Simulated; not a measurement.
# CHBe (doublet): correlated methods under varied settings at scale of all distances = 1.740

What do other methods and options give for CHBe (doublet) at this geometry, and how long do they take?

Computed with an electronic-structure code, Gaussian basis. Level: the settings change from run to run.

19 further runs of the same task are left out: 7 for a known fault of the program, 9 that didn't finish, 3 set aside as unsound or not needed. Runs told in other sessions of the task aren't counted.

**1. The system**

The geometry derives from a PBE0/def2-TZVP stationary point (not a proven minimum). All distances are scaled together.

3 atoms, charge 0, spin multiplicity 2.

Atoms are counted from 1 here; the program's logs count them from 0.

No contacts short enough for the rule that draws bonds.

Geometry (Å):

```xyz
3

C     0.0000    0.0000    0.3146
Be    0.0000    0.0000   -2.5115
H     0.0000    0.0000    2.1968
```

**2. CISD/6-31G**

in.yaml

```yaml
crystal:
  periodic: [false, false, false]
  atoms:
    - {symbol: C, position_ang: [0.000000, 0.000000, 0.314650]}
    - {symbol: Be, position_ang: [0.000000, 0.000000, -2.511458]}
    - {symbol: H, position_ang: [0.000000, 0.000000, 2.196808]}
basis:
  gaussian: {orbitals: 6-31G, point_charges: [{charge: 1.00, position_ang: [3.184, -0.932, 0.035]}]}
magnetization: {spin_polarized: false, initial_magnetization: 1}
correlation: {active_space: {ras: {orbitals: [3, 1, 14], electrons: 7, max_holes: 2, max_particles: 2}, fixed_orbitals: true}}
output: {forces: true}
```

Command:

```sh
$ dft run in.yaml --threads 1 --pin off --events-out ev --progress --plain --max-ram 2393MiB
```

What it wrote:

```text
Functional definition: HF
  name "HF"
  cite "Fock, Z. Phys. 61, 126 (1930) doi:10.1007/BF01340294"
  parent pbe
  exchange = exact_x
  correlation = 0
284 factors; integrals over basis functions are off by at most 2.6e-4 eV
mean field evaluation 1: about -1433.7094 eV, gradient 1.0e1 eV
mean field evaluation 2: about -1433.7102 eV, gradient 1.0e1 eV
mean field evaluation 4: about -1434.5107 eV, gradient 1.1e0 eV
mean field evaluation 8: about -1434.5199 eV, gradient 1.5e-3 eV
mean field evaluation 16: about -1434.5191 eV, gradient 1.8e-1 eV
mean field evaluation 32: about -1434.4670 eV, gradient 1.7e0 eV
mean field evaluation 64: about -1434.5194 eV, gradient 1.5e-1 eV
mean field -1434.51991619 eV, -52.7176345674 hartree, gradient 8.3e-6 eV, S^2 0.750000; 7 other end points of the search recorded, 0 dependent functions left out
reference -1434.51991619 eV, -52.7176345674 hartree; 6, 5 occupied and 14, 15 virtual orbitals, 284 factors
state -1438.06521679 eV, -52.8479219615 hartree
the calculation of the forces begins
Total energy: -1438.06521679 eV, -52.8479219615 hartree
Atom 0 at     0.000000     0.000000     0.314650 Å, force     0.119497    -0.034978     3.078669 eV/Å
Atom 1 at     0.000000     0.000000    -2.511458 Å, force     0.058508    -0.017126    -0.325993 eV/Å
Atom 2 at     0.000000     0.000000     2.196808 Å, force    -0.023856     0.006983    -2.700182 eV/Å
Dipole moment:    -0.250015     0.073183    -0.003981 e Å
```

Wall time 0.39 s (1 thread of Arm Neoverse V2, shared host).

From the report: 4,890 determinants.

**3. BCCD(T) on UHF/6-31G**

in.yaml

```yaml
crystal:
  periodic: [false, false, false]
  atoms:
    - {symbol: C, position_ang: [0.000000, 0.000000, 0.314650]}
    - {symbol: Be, position_ang: [0.000000, 0.000000, -2.511458]}
    - {symbol: H, position_ang: [0.000000, 0.000000, 2.196808]}
basis:
  gaussian: {orbitals: 6-31G}
magnetization: {spin_polarized: true, initial_magnetization: 1}
correlation: {method: bccd_t, electrons: outside_noble_gas}
```

Same command.

What it wrote (excerpt; [...] marks lines left out):

```text
Functional definition: HF
  name "HF"
  cite "Fock, Z. Phys. 61, 126 (1930) doi:10.1007/BF01340294"
  parent pbe
[...]
284 factors; integrals over basis functions are off by at most 2.6e-4 eV
[...]
mean field -1435.35893867 eV, -52.7484680748 hartree, gradient 1.3e-6 eV, S^2 2.209379; 37 other end points of the search recorded, 0 dependent functions left out
determinant -1435.35893867 eV, -52.7484680748 hartree, with singles and doubles -1437.55133612 eV, -52.8290371952 hartree
determinant -1435.34395786 eV, -52.7479175402 hartree, with singles and doubles -1438.18348245 eV, -52.8522681442 hartree
determinant -1435.34330119 eV, -52.7478934080 hartree, with singles and doubles -1438.17749091 eV, -52.8520479591 hartree
determinant -1434.83849529 eV, -52.7293421334 hartree, with singles and doubles -1438.11921372 eV, -52.8499063121 hartree
[...]
determinant -1435.34395786 eV, -52.7479175402 hartree, with singles and doubles -1438.31306003 eV, -52.8570300324 hartree
determinant -1435.34330119 eV, -52.7478934080 hartree, with singles and doubles -1438.31003477 eV, -52.8569188563 hartree
determinant -1434.83849529 eV, -52.7293421334 hartree, with singles and doubles -1438.26798478 eV, -52.8553735477 hartree
determinant -1434.41746429 eV, -52.7138695294 hartree, with singles and doubles -1438.33465342 eV, -52.8578235749 hartree
2 core orbitals not correlated: weight in the atoms' cores, before any rotation towards them, 1.000 or more for the frozen orbitals, at most 0.000 for the correlated occupied ones
reference -1434.41746429 eV, -52.7138695294 hartree; 4, 3 occupied and 14, 15 virtual orbitals, 284 factors
second order -2.25125263 eV of doubles, -0.00000000 eV of singles
cycle   1  -3.96953949 eV  change   -5.2e-2 eV  update   2.6e-2
[...]
cycle  17  -3.92323937 eV  change    2.4e-7 eV  update   6.8e-6
perturbative correction -0.07576210 eV, -0.0027842058 hartree
Total energy: -1438.41646575 eV, -52.8608301227 hartree
```

Run time: 2.4 s. Hardware: 1 thread of Arm Neoverse V2, shared host.

From the report: ⟨S²⟩ of the determinant 0.895 (pure doublet: 0.75); correlation -3.9990 eV; largest double amplitude 0.16.

**4. NEVPT2(1,2)/6-31G***

in.yaml

```yaml
crystal:
  periodic: [false, false, false]
  atoms:
    - {symbol: C, position_ang: [0.000000, 0.000000, 0.314650]}
    - {symbol: Be, position_ang: [0.000000, 0.000000, -2.511458]}
    - {symbol: H, position_ang: [0.000000, 0.000000, 2.196808]}
basis:
  gaussian: {orbitals: "6-31G*"}
magnetization: {spin_polarized: false, initial_magnetization: 1}
correlation: {method: sc_nevpt2, electrons: outside_noble_gas, active_space: {window: {electrons: 1, orbitals: 2}}}
scf: {lower_state_search: off}
```

The command is unchanged.

What it wrote (excerpt; [...] marks lines left out):

```text
Functional definition: HF
  name "HF"
  cite "Fock, Z. Phys. 61, 126 (1930) doi:10.1007/BF01340294"
  parent pbe
[...]
313 factors; integrals over basis functions are off by at most 4.6e-4 eV
[...]
mean field -1434.44267071 eV, -52.7147958485 hartree, gradient 7.1e-6 eV, S^2 0.750000; 0 other end points of the search recorded, 0 dependent functions left out
reference -1434.44267071 eV, -52.7147958485 hartree; 6, 5 occupied and 26, 27 virtual orbitals, 313 factors
state -1434.44267071 eV, -52.7147958485 hartree
state -1434.44267071 eV, -52.7147958485 hartree; corrected -1437.73325892 eV, -52.8357227347 hartree
WARN: 1 active orbitals are nearly empty or full. The corrections depend on them more than the energy does, and are more stable in an active space without them
Total energy: -1437.73325892 eV, -52.8357227347 hartree
Checks for a lower state left out: stability, starts, cluster_reference, orbital_swaps, neighbouring_geometries, increment
```

Wall time 0.15 s (1 thread of Arm Neoverse V2, shared host).

From the report: 1 determinant; active occupations 1.00, 0.00. The report marks this result as in doubt.

**5. BCCD(T) on ROHF/def2-TZVP**

in.yaml

```yaml
crystal:
  periodic: [false, false, false]
  atoms:
    - {symbol: C, position_ang: [0.000000, 0.000000, 0.314650]}
    - {symbol: Be, position_ang: [0.000000, 0.000000, -2.511458]}
    - {symbol: H, position_ang: [0.000000, 0.000000, 2.196808]}
basis:
  gaussian: {orbitals: def2-TZVP}
magnetization: {spin_polarized: false, initial_magnetization: 1}
correlation: {method: bccd_t, electrons: valence}
```

Launched as before.

What it wrote (excerpt; [...] marks lines left out):

```text
Functional definition: HF
  name "HF"
  cite "Fock, Z. Phys. 61, 126 (1930) doi:10.1007/BF01340294"
  parent pbe
[...]
400 factors; integrals over basis functions are off by at most 1.4e-3 eV
[...]
mean field -1434.95215207 eV, -52.7335189431 hartree, gradient 4.6e-6 eV, S^2 0.750000; 7 other end points of the search recorded, 0 dependent functions left out
[...]
determinant -1434.95215207 eV, -52.7335189431 hartree, with singles and doubles -1441.29440979 eV, -52.9665926154 hartree
determinant -1433.34356936 eV, -52.6744046188 hartree, with singles and doubles -1439.06633944 eV, -52.8847125403 hartree
determinant -1432.50414072 eV, -52.6435561852 hartree, with singles and doubles -1438.16575362 eV, -52.8516166217 hartree
determinant -1432.30782013 eV, -52.6363415367 hartree, with singles and doubles -1438.76469188 eV, -52.8736271968 hartree
determinant -1428.84893850 eV, -52.5092299814 hartree, with singles and doubles -1436.11276511 eV, -52.7761706855 hartree
unrestricted determinant -1435.94727001 eV, -52.7700888528 hartree, S^2 2.2143
1 core orbitals not correlated: weight in the atoms' cores, before any rotation towards them, 1.000 or more for the frozen orbitals, at most 0.000 for the correlated occupied ones
reference -1434.95215207 eV, -52.7335189431 hartree; 5, 4 occupied and 50, 51 virtual orbitals, 400 factors
second order -4.62094581 eV of doubles, -0.08385141 eV of singles
cycle   1  -6.23282577 eV  change   -2.7e-1 eV  update   3.1e-2
[...]
cycle  16  -6.24919301 eV  change    9.0e-6 eV  update   9.6e-6
perturbative correction -0.21475759 eV, -0.0078921957 hartree
Total energy: -1441.41610266 eV, -52.9710647459 hartree
```

Run time: 4.5 s. Hardware: 1 thread of Arm Neoverse V2, shared host.

From the report: correlation -6.4640 eV; largest double amplitude 0.14.

**6. BCCD(T)/6-31++G****

Changes to in.yaml since step 5:

```diff
@@ -7,4 +7,6 @@
 basis:
-  gaussian: {orbitals: def2-TZVP}
+  gaussian: {orbitals: "6-31++G**"}
 magnetization: {spin_polarized: false, initial_magnetization: 1}
-correlation: {method: bccd_t, electrons: valence}
+hamiltonian: {xc: {name: PBE0}}
+correlation: {method: bccd_t, electrons: all}
+scf: {lower_state_search: full}
```

Same command.

What it wrote (excerpt; [...] marks lines left out):

```text
Functional definition: PBE0
  name "PBE0"
  cite "Adamo & Barone, J. Chem. Phys. 110, 6158 (1999) doi:10.1063/1.478522"
  cite "Perdew, Burke & Ernzerhof, Phys. Rev. Lett. 77, 3865 (1996) doi:10.1103/PhysRevLett.77.3865"
  parent pbe
[...]
380 factors; integrals over basis functions are off by at most 1.2e-3 eV
[...]
mean field -1441.44372300 eV, -52.9720797744 hartree, gradient 1.1e-6 eV, S^2 0.750000; 7 other end points of the search recorded, 0 dependent functions left out
[...]
unrestricted determinant -1435.56879051 eV, -52.7561799876 hartree, S^2 1.6420
reference -1434.39702900 eV, -52.7131185465 hartree; 6, 5 occupied and 38, 39 virtual orbitals, 380 factors
second order -3.75021733 eV of doubles, -0.23792764 eV of singles
cycle   1  -4.66189070 eV  change   -6.8e-1 eV  update   1.1e-1
[...]
cycle  18  -5.31736513 eV  change    4.3e-6 eV  update   1.2e-5
perturbative correction -0.16285721 eV, -0.0059848922 hartree
Total energy: -1439.87725134 eV, -52.9145130029 hartree
```

Wall time 4 s (1 thread of Arm Neoverse V2, shared host).

From the report: correlation -5.4802 eV; largest double amplitude 0.11.

**7. CCSD/def2-mTZVP**

in.yaml

```yaml
crystal:
  periodic: [false, false, false]
  atoms:
    - {symbol: C, position_ang: [0.000000, 0.000000, 0.314650]}
    - {symbol: Be, position_ang: [0.000000, 0.000000, -2.511458]}
    - {symbol: H, position_ang: [0.000000, 0.000000, 2.196808]}
basis:
  gaussian: {orbitals: def2-mTZVP}
magnetization: {spin_polarized: false, initial_magnetization: 1}
hamiltonian: {xc: {name: B3LYP}}
correlation: {method: ccsd, electrons: outside_noble_gas}
scf: {lower_state_search: light}
```

Launched as before.

What it wrote (excerpt; [...] marks lines left out):

```text
Functional definition: B3LYP
  name "B3LYP"
  cite "Stephens, Devlin, Chabalowski & Frisch, J. Phys. Chem. 98, 11623 (1994) doi:10.1021/j100096a001"
  cite "Becke, Phys. Rev. A 38, 3098 (1988) doi:10.1103/PhysRevA.38.3098"
  cite "Lee, Yang & Parr, Phys. Rev. B 37, 785 (1988) doi:10.1103/PhysRevB.37.785"
  cite "Vosko, Wilk & Nusair, Can. J. Phys. 58, 1200 (1980) doi:10.1139/p80-159"
[...]
356 factors; integrals over basis functions are off by at most 2.9e-4 eV
[...]
mean field -1444.30284958 eV, -53.0771507385 hartree, gradient 1.5e-6 eV, S^2 0.750000; 5 other end points of the search recorded, 0 dependent functions left out
[...]
unrestricted determinant -1435.84979862 eV, -52.7665068453 hartree, S^2 1.6277
2 core orbitals not correlated: weight in the atoms' cores, before any rotation towards them, 1.000 or more for the frozen orbitals, at most 0.000 for the correlated occupied ones
reference -1434.56531503 eV, -52.7193029440 hartree; 4, 3 occupied and 27, 28 virtual orbitals, 356 factors
second order -3.46628802 eV of doubles, -0.27889645 eV of singles
cycle   1  -4.44350326 eV  change   -7.0e-1 eV  update   1.2e-1
[...]
cycle  19  -5.16424617 eV  change   -4.7e-6 eV  update   2.4e-6
Total energy: -1439.72956120 eV, -52.9090854902 hartree
```

It took 2.7 s on 1 thread of Arm Neoverse V2, shared host.

From the report: correlation -5.1642 eV; T1 0.042; largest double amplitude 0.14. The orbitals are Kohn-Sham ones, so correlation energy and T1 don't compare with those on Hartree-Fock orbitals.

**8. CCSDT(Q)/B/6-31G**

Changes to in.yaml since step 7:

```diff
@@ -7,6 +7,6 @@
 basis:
-  gaussian: {orbitals: def2-mTZVP}
+  gaussian: {orbitals: 6-31G}
 magnetization: {spin_polarized: false, initial_magnetization: 1}
 hamiltonian: {xc: {name: B3LYP}}
-correlation: {method: ccsd, electrons: outside_noble_gas}
-scf: {lower_state_search: light}
+correlation: {method: ccsdt_q_b, electrons: outside_noble_gas}
+output: {forces: true}
```

Launched as before.

What it wrote (excerpt; [...] marks lines left out):

```text
Functional definition: B3LYP
  name "B3LYP"
  cite "Stephens, Devlin, Chabalowski & Frisch, J. Phys. Chem. 98, 11623 (1994) doi:10.1021/j100096a001"
  cite "Becke, Phys. Rev. A 38, 3098 (1988) doi:10.1103/PhysRevA.38.3098"
  cite "Lee, Yang & Parr, Phys. Rev. B 37, 785 (1988) doi:10.1103/PhysRevB.37.785"
  cite "Vosko, Wilk & Nusair, Can. J. Phys. 58, 1200 (1980) doi:10.1139/p80-159"
[...]
447 factors; integrals over basis functions are off by at most 5.5e-8 eV
[...]
mean field -1443.81441888 eV, -53.0592012412 hartree, gradient 1.1e-6 eV, S^2 0.750000; 3 other end points of the search recorded, 0 dependent functions left out
unrestricted determinant -1435.34397207 eV, -52.7479180625 hartree, S^2 1.6427
2 core orbitals not correlated: weight in the atoms' cores, before any rotation towards them, 1.000 or more for the frozen orbitals, at most 0.000 for the correlated occupied ones
reference -1434.12933521 eV, -52.7032809814 hartree; 4, 3 occupied and 14, 15 virtual orbitals, 447 factors
second order -2.54615798 eV of doubles, -0.18431281 eV of singles
cycle   1  -3.44671449 eV  change   -7.2e-1 eV  update   1.2e-1
[...]
cycle  29  -4.28732593 eV  change   -2.0e-7 eV  update   5.3e-7
perturbative correction -0.00374395 eV, -0.0001375875 hartree
[...]
Total energy: -1438.42040509 eV, -52.8609748908 hartree
Atom 0 at     0.000000     0.000000     0.314650 Å, force     0.000000     0.000000     2.427825 eV/Å
Atom 1 at     0.000000     0.000000    -2.511458 Å, force     0.000000    -0.000000    -0.260168 eV/Å
Atom 2 at     0.000000     0.000000     2.196808 Å, force    -0.000000    -0.000000    -2.167657 eV/Å
Dipole moment:     0.000000     0.000000     0.102419 e Å
```

Run time: 9.5 s. Hardware: 1 thread of Arm Neoverse V2, shared host.

From the report: correlation -4.2911 eV; T1 0.038; largest double amplitude 0.16. The orbitals are Kohn-Sham ones, so correlation energy and T1 don't compare with those on Hartree-Fock orbitals.

**9. CCSD on UHF/def2-mTZVP**

in.yaml

```yaml
crystal:
  periodic: [false, false, false]
  atoms:
    - {symbol: C, position_ang: [0.000000, 0.000000, 0.314650]}
    - {symbol: Be, position_ang: [0.000000, 0.000000, -2.511458]}
    - {symbol: H, position_ang: [0.000000, 0.000000, 2.196808]}
basis:
  gaussian: {orbitals: def2-mTZVP}
magnetization: {spin_polarized: true, initial_magnetization: 1}
correlation: {method: ccsd, electrons: all}
```

Launched as before.

What it wrote (excerpt; [...] marks lines left out):

```text
Functional definition: HF
  name "HF"
  cite "Fock, Z. Phys. 61, 126 (1930) doi:10.1007/BF01340294"
  parent pbe
[...]
356 factors; integrals over basis functions are off by at most 2.9e-4 eV
[...]
mean field -1435.88887226 eV, -52.7679427750 hartree, gradient 2.2e-6 eV, S^2 2.202718; 40 other end points of the search recorded, 0 dependent functions left out
determinant -1435.88887226 eV, -52.7679427750 hartree, with singles and doubles -1439.91733772 eV, -52.9159861502 hartree
determinant -1435.84979862 eV, -52.7665068454 hartree, with singles and doubles -1440.47574460 eV, -52.9365072244 hartree
determinant -1435.84849677 eV, -52.7664590033 hartree, with singles and doubles -1440.47585272 eV, -52.9365111980 hartree
determinant -1435.80623088 eV, -52.7649057604 hartree, with singles and doubles -1440.23496140 eV, -52.9276586051 hartree
[...]
determinant -1435.88887226 eV, -52.7679427750 hartree, with singles and doubles -1439.93123848 eV, -52.9164969937 hartree
determinant -1435.84979862 eV, -52.7665068454 hartree, with singles and doubles -1440.57471409 eV, -52.9401442862 hartree
determinant -1435.84849677 eV, -52.7664590033 hartree, with singles and doubles -1440.57136250 eV, -52.9400211174 hartree
determinant -1435.80623088 eV, -52.7649057604 hartree, with singles and doubles -1440.60142297 eV, -52.9411258195 hartree
determinant -1435.45176728 eV, -52.7518794635 hartree, with singles and doubles -1440.48121619 eV, -52.9367083016 hartree
determinant -1434.98424445 eV, -52.7346983164 hartree, with singles and doubles -1440.60026812 eV, -52.9410833795 hartree
reference -1434.98424445 eV, -52.7346983164 hartree; 6, 5 occupied and 27, 28 virtual orbitals, 356 factors
second order -3.86560756 eV of doubles, -0.00000000 eV of singles
cycle   1  -5.61602498 eV  change   -1.3e-6 eV  update   4.4e-6
Total energy: -1440.60026943 eV, -52.9410834277 hartree
```

Wall time 8 s (1 thread of Arm Neoverse V2, shared host).

From the report: ⟨S²⟩ of the determinant 0.862 (pure doublet: 0.75); correlation -5.6160 eV; T1 0.051; largest double amplitude 0.15.

**10. CCSD(T) on UHF/pcseg-2**

Changes to in.yaml since step 9:

```diff
@@ -7,4 +7,6 @@
 basis:
-  gaussian: {orbitals: def2-mTZVP}
+  gaussian: {orbitals: pcseg-2, point_charges: [{charge: 0.50, position_ang: [4.941, 0.296, -0.171]}]}
 magnetization: {spin_polarized: true, initial_magnetization: 1}
-correlation: {method: ccsd, electrons: all}
+correlation: {method: ccsd_t, electrons: valence}
+accuracy: high
+scf: {lower_state_search: light}
```

The command is unchanged.

What it wrote (excerpt; [...] marks lines left out):

```text
Functional definition: HF
  name "HF"
  cite "Fock, Z. Phys. 61, 126 (1930) doi:10.1007/BF01340294"
  parent pbe
[...]
926 factors; integrals over basis functions are off by at most 3.3e-9 eV
[...]
mean field -1435.82113819 eV, -52.7654535941 hartree, gradient 2.0e-8 eV, S^2 2.187768; 42 other end points of the search recorded, 0 dependent functions left out
determinant -1435.82113819 eV, -52.7654535941 hartree, with singles and doubles -1439.50469913 eV, -52.9008219617 hartree
determinant -1435.74711359 eV, -52.7627332400 hartree, with singles and doubles -1440.07860115 eV, -52.9219124720 hartree
determinant -1435.74707088 eV, -52.7627316707 hartree, with singles and doubles -1440.08062120 eV, -52.9219867072 hartree
determinant -1435.73081627 eV, -52.7621343245 hartree, with singles and doubles -1439.90455035 eV, -52.9155162229 hartree
[...]
determinant -1435.40749143 eV, -52.7502523557 hartree, with singles and doubles -1439.99731054 eV, -52.9189250973 hartree
determinant -1435.37071145 eV, -52.7489007166 hartree, with singles and doubles -1439.96268731 eV, -52.9176527168 hartree
determinant -1434.95462859 eV, -52.7336099535 hartree, with singles and doubles -1440.11695473 eV, -52.9233219401 hartree
determinant -1434.91974206 eV, -52.7323278972 hartree, with singles and doubles -1440.08192014 eV, -52.9220344425 hartree
1 core orbitals not correlated: weight in the atoms' cores, before any rotation towards them, 1.000 or more for the frozen orbitals, at most 0.000 for the correlated occupied ones
reference -1434.95462859 eV, -52.7336099535 hartree; 5, 4 occupied and 53, 54 virtual orbitals, 926 factors
second order -3.67787565 eV of doubles, -0.00000000 eV of singles
cycle   1  -5.16232470 eV  change    1.4e-6 eV  update   4.8e-6
[...]
cycle  37  -5.16232272 eV  change   4.0e-10 eV  update  9.1e-10
perturbative correction -0.20487386 eV, -0.0075289756 hartree
Total energy: -1440.32182517 eV, -52.9308507898 hartree
```

Wall time 62 s (1 thread of Arm Neoverse V2, shared host); peak memory 0.33 GiB.

From the report: ⟨S²⟩ of the determinant 0.833 (pure doublet: 0.75); correlation -5.3672 eV; T1 0.048; largest double amplitude 0.13.

**11. The runs in one table**

Where basis and cores are those of an earlier FCI/6-31G run (-1438.4464 eV), and the records show the same count of frozen orbitals and kind of state, the miss against it is given; a blank cell means that this couldn't be shown. † marks a result that the program doubts.

```csv
level,correlated,functions,energy (eV),from FCI (meV),time
CISD/6-31G (beside a point charge),outside noble gas,20,-1438.0652,,0.39 s
BCCD(T) on UHF/6-31G,outside noble gas,20,-1438.4165,29.9,2.4 s
"NEVPT2(1,2)/6-31G* †",outside noble gas,32,-1437.7333,,0.15 s
BCCD(T) on ROHF/def2-TZVP,valence,56,-1441.4161,,4.5 s
BCCD(T)/6-31++G** (on PBE0 orbitals),all,44,-1439.8773,,4 s
CCSD/def2-mTZVP (on B3LYP orbitals),outside noble gas,33,-1439.7296,,2.7 s
CCSDT(Q)/B/6-31G (on B3LYP orbitals),outside noble gas,20,-1438.4204,26.0,9.5 s
CCSD on UHF/def2-mTZVP,all,33,-1440.6003,,8 s
CCSD(T) on UHF/pcseg-2 (beside a point charge),valence,59,-1440.3218,,62 s
```

**12. Outcome**

| quantity | value |
| --- | --- |
| runs | 9 |
| quickest | NEVPT2(1,2)/6-31G* †, 0.15 s |
| slowest | CCSD(T) on UHF/pcseg-2 (beside a point charge), 62 s |

In words: Total energies in different bases, with other cores or another treatment of relativity can't be set against each other. CCSD(T) on UHF/pcseg-2 (beside a point charge) took 410 times as long as NEVPT2(1,2)/6-31G* †; the jobs differ in more than the method. Among the correlated runs with a miss given, it spans +26 to +30 meV. Cores frozen from Kohn-Sham orbitals shift the total energy.
